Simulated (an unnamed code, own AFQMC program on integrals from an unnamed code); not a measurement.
# WO+ (sextet): quantum Monte Carlo beside coupled cluster, def2-TZVP

Aim: compute WO+ (sextet) with auxiliary-field quantum Monte Carlo on the same integrals as coupled cluster, and set the energies side by side.

Program: unnamed code, Gaussian basis, and an in-house AFQMC program on its integrals; all values are calculated. Level of theory: def2-TZVP, frozen cores. These are calculated values, not measurements.

The runs, in order: PBE (unrestricted); r2SCAN (unrestricted); PBE0 (unrestricted); B3LYP (unrestricted); CCSD(T) on UHF; wB97M-V (unrestricted); B2PLYP (unrestricted); CCSDT(Q) on UHF; Phaseless AFQMC, CISD trial on UHF.

3 further runs of the same task are left out: 3 that didn't finish.

### 1 The geometry

The geometry is a PBE0/def2-TZVP stationary point (not a proven minimum) of the parent state, kept for this charge and spin. No spin-orbit coupling is included. Elements past krypton take def2 core potentials.

2 atoms, charge 1, spin multiplicity 6.

Atoms are counted from 1 here; the program's logs count them from 0.

Bond lengths: W1–O2 1.703 Å.

### 2 PBE (unrestricted)

Contents of in.yaml:

```yaml
crystal:
  periodic: [false, false, false]
  atoms:
    - {symbol: W, position_ang: [0.000000, 0.000000, 0.000000]}
    - {symbol: O, position_ang: [0.000000, 0.000000, 1.703200]}
basis:
  gaussian: {orbitals: def2-TZVP}
total_charge: 1
magnetization: {spin_polarized: true, initial_magnetization: 5}
hamiltonian: {xc: {name: PBE}}
output: {orbitals: {seedname: orbitals}}
```

On the command line:

```console
$ dft run in.yaml --threads 1 --pin off --events-out ev --progress --plain --max-ram 8192MiB --backend cpu
```

Log:

```text
Functional definition: PBE
  name "PBE"
  cite "Perdew, Burke & Ernzerhof, Phys. Rev. Lett. 77, 3865 (1996) doi:10.1103/PhysRevLett.77.3865"
  parent pbe
  parameter kappa = 0.804
  parameter beta = 0.06672455060314922
  exchange = pbe_x(kappa = kappa, mu = beta*pi^2/3)
  correlation = pbe_c(beta = beta)
475 factors; their error is unknown
mean field evaluation 1: about -3843.2579 eV, gradient 6.1e1 eV
mean field evaluation 2: about -3690.6328 eV, gradient 1.5e2 eV
mean field evaluation 4: about -3856.8787 eV, gradient 1.9e1 eV
mean field evaluation 8: about -3858.4050 eV, gradient 6.2e-2 eV
mean field evaluation 16: about -3843.2579 eV, gradient 6.1e1 eV
mean field evaluation 32: about -3857.8874 eV, gradient 3.0e-1 eV
mean field evaluation 64: about -3857.9706 eV, gradient 7.8e-1 eV
mean field evaluation 96: about -3856.3662 eV, gradient 1.1e1 eV
mean field -3858.39893180 eV, -141.7935454270 hartree, gradient 2.6e-5 eV, S^2 8.756497; 13 other end points of the search recorded, 0 dependent functions left out
reference -3858.39897118 eV, -141.7935468741 hartree; 13, 8 occupied and 58, 63 virtual orbitals, 475 factors
Total energy: -3858.39897118 eV, -141.7935468741 hartree
```

It took 11 s on 1 thread of AMD EPYC 7R13 (Zen 3), shared host; peak memory 1.7 GiB.

From the report: ⟨S²⟩ of the determinant 8.756 (pure sextet: 8.75).

### 3 r2SCAN (unrestricted)

in.yaml: that of step 2 with these lines changed.

```diff
@@ -9,3 +9,2 @@
 magnetization: {spin_polarized: true, initial_magnetization: 5}
-hamiltonian: {xc: {name: PBE}}
-output: {orbitals: {seedname: orbitals}}
+hamiltonian: {xc: {name: r2SCAN}}
```

Same command.

Log:

```text
Functional definition: r2SCAN
  name "r2SCAN"
  cite "Furness, Kaplan, Ning, Perdew & Sun, J. Phys. Chem. Lett. 11, 8208 (2020) doi:10.1021/acs.jpclett.0c02405"
  cite "Furness, Kaplan, Ning, Perdew & Sun, J. Phys. Chem. Lett. 11, 9248 (2020) doi:10.1021/acs.jpclett.0c03077"
  parent r2scan
  parameter k0 = 0.174
  parameter k1 = 0.065
  parameter a1 = 4.9479
  exchange = r2scan_x(k0 = k0, k1 = k1, a1 = a1)
  correlation = r2scan_c
475 factors; their error is unknown
mean field evaluation 1: about -3846.8033 eV, gradient 5.6e1 eV
mean field evaluation 2: about -3723.4339 eV, gradient 1.4e2 eV
mean field evaluation 4: about -3859.0064 eV, gradient 1.4e1 eV
mean field evaluation 8: about -3859.8758 eV, gradient 1.3e-1 eV
mean field evaluation 16: about -3859.8690 eV, gradient 5.8e-5 eV
mean field evaluation 32: about -3858.3035 eV, gradient 3.0e-5 eV
mean field evaluation 64: about -3859.8690 eV, gradient 2.0e-5 eV
mean field -3859.86899782 eV, -141.8475693568 hartree, gradient 3.9e-5 eV, S^2 8.760969; 7 other end points of the search recorded, 0 dependent functions left out
reference -3859.86901118 eV, -141.8475698478 hartree; 13, 8 occupied and 58, 63 virtual orbitals, 475 factors
Total energy: -3859.86901118 eV, -141.8475698478 hartree
```

Run time: 16 s. Hardware: 1 thread of AMD EPYC 7R13 (Zen 3), shared host; peak memory 1.7 GiB.

From the report: ⟨S²⟩ of the determinant 8.761 (pure sextet: 8.75).

### 4 PBE0 (unrestricted)

in.yaml: that of step 3 with these lines changed.

```diff
@@ -9,2 +9,3 @@
 magnetization: {spin_polarized: true, initial_magnetization: 5}
-hamiltonian: {xc: {name: r2SCAN}}
+hamiltonian: {xc: {name: PBE0}}
+output: {orbitals: {seedname: orbitals}}
```

The command is unchanged.

Log:

```text
Functional definition: PBE0
  name "PBE0"
  cite "Adamo & Barone, J. Chem. Phys. 110, 6158 (1999) doi:10.1063/1.478522"
  cite "Perdew, Burke & Ernzerhof, Phys. Rev. Lett. 77, 3865 (1996) doi:10.1103/PhysRevLett.77.3865"
  parent pbe
  parameter a = 0.25
  parameter kappa = 0.804
  parameter beta = 0.06672455060314922
  exchange = (1 - a)*pbe_x(kappa = kappa, mu = beta*pi^2/3) + a*exact_x
  correlation = pbe_c(beta = beta)
551 factors; their error is unknown
mean field evaluation 1: about -3847.8282 eV, gradient 5.1e1 eV
mean field evaluation 2: about -3777.7317 eV, gradient 1.3e2 eV
mean field evaluation 4: about -3856.6471 eV, gradient 5.7e0 eV
mean field evaluation 8: about -3856.8050 eV, gradient 1.3e-1 eV
mean field evaluation 16: about -3857.0074 eV, gradient 1.4e0 eV
mean field evaluation 32: about -3856.8051 eV, gradient 9.8e-4 eV
mean field -3857.30002064 eV, -141.7531611867 hartree, gradient 4.2e-5 eV, S^2 8.757490; 5 other end points of the search recorded, 0 dependent functions left out
reference -3857.30004988 eV, -141.7531622611 hartree; 13, 8 occupied and 58, 63 virtual orbitals, 551 factors
Total energy: -3857.30004988 eV, -141.7531622611 hartree
```

Wall time 8.5 s (1 thread of AMD EPYC 7R13 (Zen 3), shared host); peak memory 1.7 GiB.

From the report: ⟨S²⟩ of the determinant 8.757 (pure sextet: 8.75).

### 5 B3LYP (unrestricted)

in.yaml: that of step 4 with these lines changed.

```diff
@@ -9,3 +9,2 @@
 magnetization: {spin_polarized: true, initial_magnetization: 5}
-hamiltonian: {xc: {name: PBE0}}
-output: {orbitals: {seedname: orbitals}}
+hamiltonian: {xc: {name: B3LYP}}
```

The command is unchanged.

Log:

```text
Functional definition: B3LYP
  name "B3LYP"
  cite "Stephens, Devlin, Chabalowski & Frisch, J. Phys. Chem. 98, 11623 (1994) doi:10.1021/j100096a001"
  cite "Becke, Phys. Rev. A 38, 3098 (1988) doi:10.1103/PhysRevA.38.3098"
  cite "Lee, Yang & Parr, Phys. Rev. B 37, 785 (1988) doi:10.1103/PhysRevB.37.785"
  cite "Vosko, Wilk & Nusair, Can. J. Phys. 58, 1200 (1980) doi:10.1139/p80-159"
  parameter a0 = 0.2
  parameter ax = 0.72
  parameter ac = 0.81
  exchange = (1 - a0 - ax)*slater_x + ax*b88_x + a0*exact_x
  correlation = (1 - ac)*vwn_rpa_c + ac*lyp_c
544 factors; their error is unknown
mean field evaluation 1: about -3849.3925 eV, gradient 5.4e1 eV
mean field evaluation 2: about -3737.0738 eV, gradient 1.5e2 eV
mean field evaluation 4: about -3859.2106 eV, gradient 8.9e0 eV
mean field evaluation 8: about -3859.5503 eV, gradient 1.1e-1 eV
mean field evaluation 16: about -3859.5601 eV, gradient 3.6e-5 eV
mean field evaluation 32: about -3859.5601 eV, gradient 2.4e-5 eV
mean field -3860.01374748 eV, -141.8528888086 hartree, gradient 3.2e-5 eV, S^2 8.753962; 6 other end points of the search recorded, 0 dependent functions left out
reference -3860.01393111 eV, -141.8528955568 hartree; 13, 8 occupied and 58, 63 virtual orbitals, 544 factors
Total energy: -3860.01393111 eV, -141.8528955568 hartree
```

Run time: 9.5 s. Hardware: 1 thread of AMD EPYC 7R13 (Zen 3), shared host; peak memory 1.7 GiB.

From the report: ⟨S²⟩ of the determinant 8.754 (pure sextet: 8.75).

### 6 CCSD(T) on UHF

in.yaml: that of step 5 with these lines changed.

```diff
@@ -9,2 +9,2 @@
 magnetization: {spin_polarized: true, initial_magnetization: 5}
-hamiltonian: {xc: {name: B3LYP}}
+correlation: {method: ccsd_t, electrons: outside_noble_gas, hamiltonian_folder: ham}
```

On the command line:

```console
$ dft run in.yaml --threads 1 --pin off --events-out ev --progress --plain --max-ram 24576MiB --backend cuda --devices 0, --max-vram 18GiB
```

Log:

```text
Functional definition: HF
  name "HF"
  cite "Fock, Z. Phys. 61, 126 (1930) doi:10.1007/BF01340294"
  parent pbe
  exchange = exact_x
  correlation = 0
576 factors; integrals over basis functions are off by at most 1.3e-3 eV
mean field evaluation 1: about -3830.0770 eV, gradient 3.3e1 eV
mean field evaluation 2: about -3830.0897 eV, gradient 3.3e1 eV
mean field evaluation 4: about -3834.0596 eV, gradient 3.4e0 eV
mean field evaluation 8: about -3834.2327 eV, gradient 2.5e-1 eV
mean field evaluation 16: about -3834.3026 eV, gradient 7.1e-1 eV
mean field evaluation 32: about -3826.3161 eV, gradient 6.3e0 eV
mean field evaluation 64: about -3834.6581 eV, gradient 7.2e-4 eV
mean field evaluation 96: about -3833.8819 eV, gradient 1.8e-5 eV
mean field evaluation 128: about -3833.8819 eV, gradient 5.6e-3 eV
mean field evaluation 160: about -3834.6501 eV, gradient 2.1e-1 eV
mean field evaluation 192: about -3833.7007 eV, gradient 3.3e0 eV
mean field evaluation 224: about -3833.7703 eV, gradient 2.7e0 eV
mean field evaluation 256: about -3834.6581 eV, gradient 4.9e-3 eV
mean field evaluation 288: about -3834.2340 eV, gradient 3.8e-3 eV
mean field evaluation 320: about -3831.2286 eV, gradient 1.6e1 eV
mean field evaluation 352: about -3833.3538 eV, gradient 1.0e-2 eV
mean field evaluation 384: about -3833.2878 eV, gradient 2.5e-2 eV
mean field evaluation 416: about -3832.8021 eV, gradient 1.2e-1 eV
mean field evaluation 448: about -3833.3116 eV, gradient 2.2e-1 eV
mean field evaluation 480: about -3833.1616 eV, gradient 4.1e-1 eV
mean field evaluation 512: about -3829.2514 eV, gradient 5.5e0 eV
mean field evaluation 544: about -3828.6018 eV, gradient 6.3e0 eV
mean field evaluation 576: about -3834.6319 eV, gradient 9.0e-1 eV
mean field evaluation 608: about -3834.2169 eV, gradient 7.9e-1 eV
mean field evaluation 640: about -3833.1437 eV, gradient 3.2e0 eV
mean field evaluation 672: about -3833.3538 eV, gradient 2.2e-4 eV
mean field evaluation 704: about -3833.8058 eV, gradient 1.6e0 eV
mean field evaluation 736: about -3832.8021 eV, gradient 2.6e-1 eV
mean field evaluation 768: about -3833.0988 eV, gradient 1.8e0 eV
mean field evaluation 800: about -3833.1115 eV, gradient 2.1e-1 eV
mean field evaluation 832: about -3832.3245 eV, gradient 4.1e-4 eV
mean field evaluation 864: about -3828.2547 eV, gradient 5.6e-1 eV
mean field evaluation 896: about -3828.2825 eV, gradient 9.9e-1 eV
mean field evaluation 928: about -3828.3730 eV, gradient 9.4e-3 eV
mean field evaluation 960: about -3828.1963 eV, gradient 7.6e-3 eV
mean field evaluation 992: about -3834.2339 eV, gradient 2.2e-2 eV
mean field evaluation 1024: about -3834.6581 eV, gradient 2.1e-2 eV
mean field evaluation 1056: about -3834.6581 eV, gradient 5.5e-3 eV
mean field evaluation 1088: about -3833.3330 eV, gradient 2.0e-1 eV
mean field evaluation 1120: about -3833.2878 eV, gradient 2.2e-3 eV
mean field evaluation 1152: about -3832.7968 eV, gradient 4.1e-1 eV
mean field evaluation 1184: about -3833.2547 eV, gradient 1.1e0 eV
mean field evaluation 1216: about -3832.8949 eV, gradient 3.5e0 eV
mean field evaluation 1248: about -3829.9256 eV, gradient 1.5e1 eV
mean field evaluation 1280: about -3830.7515 eV, gradient 2.1e0 eV
mean field -3834.65807214 eV, -140.9210849265 hartree, gradient 4.4e-6 eV, S^2 8.762780; 27 other end points of the search recorded, 0 dependent functions left out
determinant -3834.65807214 eV, -140.9210849265 hartree, with singles and doubles -3842.05948610 eV, -141.1930818726 hartree
determinant -3834.23395408 eV, -140.9054988754 hartree, with singles and doubles -3841.58475480 eV, -141.1756358194 hartree
determinant -3833.88189286 eV, -140.8925608640 hartree, with singles and doubles -3841.32095456 eV, -141.1659413392 hartree
determinant -3833.35376898 eV, -140.8731526694 hartree, with singles and doubles -3840.56813203 eV, -141.1382756217 hartree
determinant -3833.28778450 eV, -140.8707277847 hartree, with singles and doubles -3840.49500757 eV, -141.1355883471 hartree
determinant -3833.11093877 eV, -140.8642288240 hartree, with singles and doubles -3840.30855017 eV, -141.1287361640 hartree
determinant -3832.80245170 eV, -140.8528921330 hartree, with singles and doubles -3840.03260591 eV, -141.1185953995 hartree
determinant -3832.74102343 eV, -140.8506346859 hartree, with singles and doubles -3839.92526116 eV, -141.1146505528 hartree
determinant -3832.32446842 eV, -140.8353265716 hartree, with singles and doubles -3839.58111005 eV, -141.1020032327 hartree
determinant -3832.09567595 eV, -140.8269186034 hartree, with singles and doubles -3839.49644599 eV, -141.0988918859 hartree
determinant -3834.65807214 eV, -140.9210849265 hartree, with singles and doubles -3842.06595132 eV, -141.1933194651 hartree
determinant -3834.23395408 eV, -140.9054988754 hartree, with singles and doubles -3841.58584776 eV, -141.1756759849 hartree
5 core orbitals not correlated: weight in the atoms' cores, before any rotation towards them, 0.973 or more for the frozen orbitals, at most 0.022 for the correlated occupied ones
reference -3834.65807214 eV, -140.9210849265 hartree; 8, 3 occupied and 58, 63 virtual orbitals, 576 factors
second order -6.98962118 eV of doubles, -0.00000000 eV of singles
cycle   1  -7.40787838 eV  change    8.0e-7 eV  update   4.0e-6
perturbative correction -0.31442390 eV, -0.0115548651 hartree
Total energy: -3842.38037442 eV, -141.2048743010 hartree
```

Run time: 60 s. Hardware: 1 × NVIDIA H100 80GB HBM3 with 1 thread of AMD EPYC 7R13 (Zen 3), shared host; peak host memory 1.7 GiB.

From the report: ⟨S²⟩ of the determinant 8.763 (pure sextet: 8.75); correlation -7.7223 eV; T1 0.023; largest double amplitude 0.06.

This run also writes the integrals to the folder ham.

### 7 wB97M-V (unrestricted)

in.yaml: that of step 6 with these lines changed.

```diff
@@ -9,2 +9,3 @@
 magnetization: {spin_polarized: true, initial_magnetization: 5}
-correlation: {method: ccsd_t, electrons: outside_noble_gas, hamiltonian_folder: ham}
+hamiltonian: {xc: {name: wB97M-V}}
+output: {orbitals: {seedname: orbitals}}
```

On the command line:

```console
$ dft run in.yaml --threads 1 --pin off --events-out ev --progress --plain --max-ram 8192MiB --backend cpu
```

Log:

```text
Functional definition: wB97M-V
  name "wB97M-V"
  cite "Mardirossian & Head-Gordon, J. Chem. Phys. 144, 214110 (2016) doi:10.1063/1.4952647"
  cite "Becke, J. Chem. Phys. 107, 8554 (1997) doi:10.1063/1.475007"
  cite "Vydrov & Van Voorhis, J. Chem. Phys. 133, 244103 (2010) doi:10.1063/1.3521275"
  # Of w^i u^j: cxij and so on, Table III.
  parameter omega = 0.3/bohr
  parameter cx = 0.15
  parameter cx01 = 1.007
  parameter cx10 = 0.259
  parameter css00 = 0.443
  parameter css04 = -1.437
  parameter css10 = -4.535
  parameter css20 = -3.390
  parameter css43 = 4.278
  parameter cos00 = 1.000
  parameter cos10 = 1.358
  parameter cos20 = 2.924
  parameter cos21 = -8.812
  parameter cos60 = -1.390
  parameter cos61 = 9.142
  parameter b = 6.0
  parameter c = 0.01
  gx(w, u) = 1 - cx + cx01*u + cx10*w
  gss(w, u) = css00 + css04*u^4 + css10*w + css20*w^2 + css43*w^4*u^3
  gos(w, u) = cos00 + cos10*w + (cos20 + cos21*u)*w^2 + (cos60 + cos61*u)*w^6
  exchange = spin_sum(e_x_unif_sr(omega)*gx(b97_w, b97_u_x)) + cx*exact_x_sr(omega) + exact_x_lr(omega)
  correlation = spin_sum(e_c_pw_mod_same_spin*gss(b97_w, b97_u_same))
      + integral(e_c_pw_mod_opposite_spin*gos(b97_w_opposite, b97_u_opposite)) + vv10(b, c)
519 factors; their error is unknown
102 factors; integrals over basis functions are off by at most 2.6e-5 eV
mean field evaluation 1: about -3849.0074 eV, gradient 4.6e1 eV
mean field evaluation 2: about -3839.3927 eV, gradient 6.8e1 eV
mean field evaluation 4: about -3856.1001 eV, gradient 1.4e0 eV
mean field evaluation 8: about -3856.1305 eV, gradient 1.3e-1 eV
mean field evaluation 16: about -3856.1308 eV, gradient 1.3e-4 eV
mean field evaluation 32: about -3856.5231 eV, gradient 4.8e-5 eV
mean field -3856.52310691 eV, -141.7246101338 hartree, gradient 7.0e-6 eV, S^2 8.754667; 5 other end points of the search recorded, 0 dependent functions left out
reference -3856.52314455 eV, -141.7246115168 hartree; 13, 8 occupied and 58, 63 virtual orbitals, 519 factors
Total energy: -3856.52314455 eV, -141.7246115168 hartree
```

Wall time 31 s (1 thread of AMD EPYC 7R13 (Zen 3), shared host); peak memory 1.7 GiB.

From the report: ⟨S²⟩ of the determinant 8.755 (pure sextet: 8.75).

### 8 B2PLYP (unrestricted)

in.yaml: that of step 7 with these lines changed.

```diff
@@ -9,3 +9,3 @@
 magnetization: {spin_polarized: true, initial_magnetization: 5}
-hamiltonian: {xc: {name: wB97M-V}}
-output: {orbitals: {seedname: orbitals}}
+hamiltonian: {xc: {name: B2PLYP}}
+correlation: {electrons: outside_noble_gas}
```

Same command.

Log:

```text
Functional definition: B2PLYP
  name "B2PLYP"
  cite "Grimme, J. Chem. Phys. 124, 034108 (2006) doi:10.1063/1.2148954"
  cite "Becke, Phys. Rev. A 38, 3098 (1988) doi:10.1103/PhysRevA.38.3098"
  cite "Lee, Yang & Parr, Phys. Rev. B 37, 785 (1988) doi:10.1103/PhysRevB.37.785"
  parameter a = 0.53
  parameter c = 0.27
  exchange = (1 - a)*b88_x + a*exact_x
  correlation = (1 - c)*lyp_c + c*(mp2_os + mp2_ss)
576 factors; integrals over basis functions are off by at most 1.3e-3 eV
mean field evaluation 1: about -3843.3412 eV, gradient 4.4e1 eV
mean field evaluation 2: about -3843.4956 eV, gradient 4.3e1 eV
mean field evaluation 4: about -3849.7709 eV, gradient 6.7e0 eV
mean field evaluation 8: about -3850.0100 eV, gradient 5.6e-1 eV
mean field evaluation 16: about -3850.0149 eV, gradient 2.6e-4 eV
mean field evaluation 32: about -3850.4534 eV, gradient 2.6e-5 eV
mean field evaluation 64: about -3850.4497 eV, gradient 6.2e-1 eV
mean field -3850.45336736 eV, -141.5015513195 hartree, gradient 2.8e-6 eV, S^2 8.756115; 8 other end points of the search recorded, 0 dependent functions left out
5 core orbitals not correlated: weight in the atoms' cores, before any rotation towards them, 0.979 or more for the frozen orbitals, at most 0.016 for the correlated occupied ones
reference -3850.45348264 eV, -141.5015555560 hartree; 8, 3 occupied and 58, 63 virtual orbitals, 576 factors
second order -8.73157210 eV of doubles, -0.00000000 eV of singles
Total energy: -3852.81100711 eV, -141.5881929822 hartree
```

Run time: 11 s. Hardware: 1 thread of AMD EPYC 7R13 (Zen 3), shared host; peak memory 1.7 GiB.

From the report: ⟨S²⟩ of the determinant 8.756 (pure sextet: 8.75).

[end of part 1 of 2]
